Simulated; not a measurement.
# Ag3Au: one candidate structure, part 2 of 2

Aim: relax Ag3Au from this start, structure listed in a database for this formula (I4/mmm, No. 139), and see where it ends.

DFT PBE, scalar-relativistic, plane waves, PAW. The steps go on from the part before.

### Step 4. Variant: ecutwfc 400 eV, accuracy medium

input.yaml reads:

```yaml
crystal:
  lattice:
    - [-2.0758203558, 2.0758203558, 4.1383998429]
    - [2.0758203558, -2.0758203558, 4.1383998429]
    - [2.0758203558, 2.0758203558, -4.1383998429]
  atoms:
    - { symbol: Ag, position: [0.75, 0.25, 0.5] }
    - { symbol: Ag, position: [0.25, 0.75, 0.5] }
    - { symbol: Ag, position: [0.5, 0.5, 0.0] }
    - { symbol: Au, position: [0.0, 0.0, 0.0] }
basis:
  ecutwfc: "400 eV"
kpoints:
  mp_grid: { grid: [16, 16, 16] }
hamiltonian:
  xc: pbe
scf:
  occupations: { method: gaussian, width: 0.1 }
output:
  forces: true
  eigenvalues: true
  stress: true
accuracy: medium
```

Launch:

```bash
> dft run input.yaml --threads 1 --pin off --max-ram 2560MiB --backend cpu --events-out ev --progress --plain --runs-dir out
```

Standard output, shortened:

```text
Warning: basis.ecutwfc = 400 eV is below the records' recommended 420 eV, and the density's cutoff is lower with it unless basis.ecutrho_ratio is high enough to keep the records' density cutoff: compare with a run at a higher cutoff
Warning: RAYON_NUM_THREADS=1 ignored (pool sized by the plan → 1); use --threads N
[...]
Pseudopotentials: kind: paw
Pseudopotential: Ag, paw, valence charge 19, recommended cutoff 420 eV (normal), Ag.paw
Pseudopotential: Au, paw, valence charge 19, recommended cutoff 420 eV (normal), Au.paw
Functional definition: PBE
[...]
Crystal: 4 atoms, lattice volume = 71.330 Å³
Basis set: ecut = 400 eV, 1313 PW (Γ), exchange–correlation on 72×72×72 points (8 copies of the dense FFT grid, shifted against one another)
Bands: 46, of which v1, the nominal top of the filled ones, is band 38 counted from 1 (37 counted from 0)
Symmetry: 16 space group operations
Space group: I4/mmm (ITA 139), of the structure as read, at distance tolerance 4.1e-5 Å
k-points: 349 of 4096
[...]
SCF iter   1: F=—  HF=-35921.164786 eV  |F-HF|=—  |Δ(HF+E_count)|=         —  Δρ=1.68e-3  dr2=1.88e-3  ethr=1.77e-3  ⟨swp⟩=5.6  Hψ=51014  notcnv=0  defer=322
[...]
SCF iter   6: F=-35921.166541 eV  HF=-35921.166541 eV  |F-HF|=2.95e-8  |Δ(HF+E_count)|=   7.99e-9  Δρ=5.95e-6  dr2=5.06e-8  ethr=1.32e-10  ⟨swp⟩=8.6  Hψ=65707  notcnv=0
[...]
SCF converged after 6 iterations
Free energy (F): -35921.166541 eV
[...]
E sigma→0 (E₀):  -35921.163931 eV
Entropy (-TS):   -0.005221 eV (-1.305 meV/atom)
Fermi energy:    17.119060 eV
[...]
--- Forces (eV/Å), atoms counted from 1 ---
  atom   1  Ag     0.00000000    -0.00000000     0.00000000
  atom   2  Ag     0.00000000     0.00000000     0.00000000
  atom   3  Ag     0.00000000     0.00000000     0.00000000
  atom   4  Au    -0.00000000     0.00000000    -0.00000000
[...]
--- Stress (GPa, compression-positive) ---
       -0.031319       0.000000       0.000000
        0.000000      -0.031319       0.000000
       -0.000000       0.000000       0.015820
  P = ⅓ Tr σ = -0.0156 GPa (-0.156 kbar)
--- Band table (eV; the first three rows and the last of 349) ---
[...]
```

Run time: 27 s. Hardware: 1 thread of Intel Xeon Platinum 8488C (Sapphire Rapids), shared host; peak memory 0.91 GiB.

| run | ending | energy change | pressure (GPa) | gap (eV) | force (eV/Å) | cycles | time |
| --- | --- | --- | --- | --- | --- | --- | --- |
| step 3 | converged | 0 | 0.0 | 0.00 | 0.00 | - | 3.2 min |
| variant | converged | +0.4 meV/atom | 0.0 | 0.00 | 0.00 | 6 | 27 s |

Changing the cutoff and accuracy level leaves the energy as it was (+0.4 meV/atom).

### Step 5. Results

What follows sums up all 2 parts. Changes of volume or cell count from the first structure of part 1.

Formation energies count from the elements, computed with the same settings in runs not shown here.

```
                          quantity                                                                      value
               cell (conventional)  a = 4.152 Å, b = 4.152 Å, c = 8.277 Å, α = 90.00°, β = 90.00°, γ = 90.00°
                       space group                                                           I4/mmm (No. 139)
                            volume                                                              17.83 Å³/atom
                   gap on the mesh                                                               none (metal)
formation energy from the elements                                                             -0.046 eV/atom
```

What this shows: The space group stayed I4/mmm, and from the first guess the volume went from 17.38 to 17.83 Å³/atom. With -0.05 eV/atom it lies under the elements, which doesn't yet make it stable against other compounds of them. The runs treat Au without spin-orbit coupling.
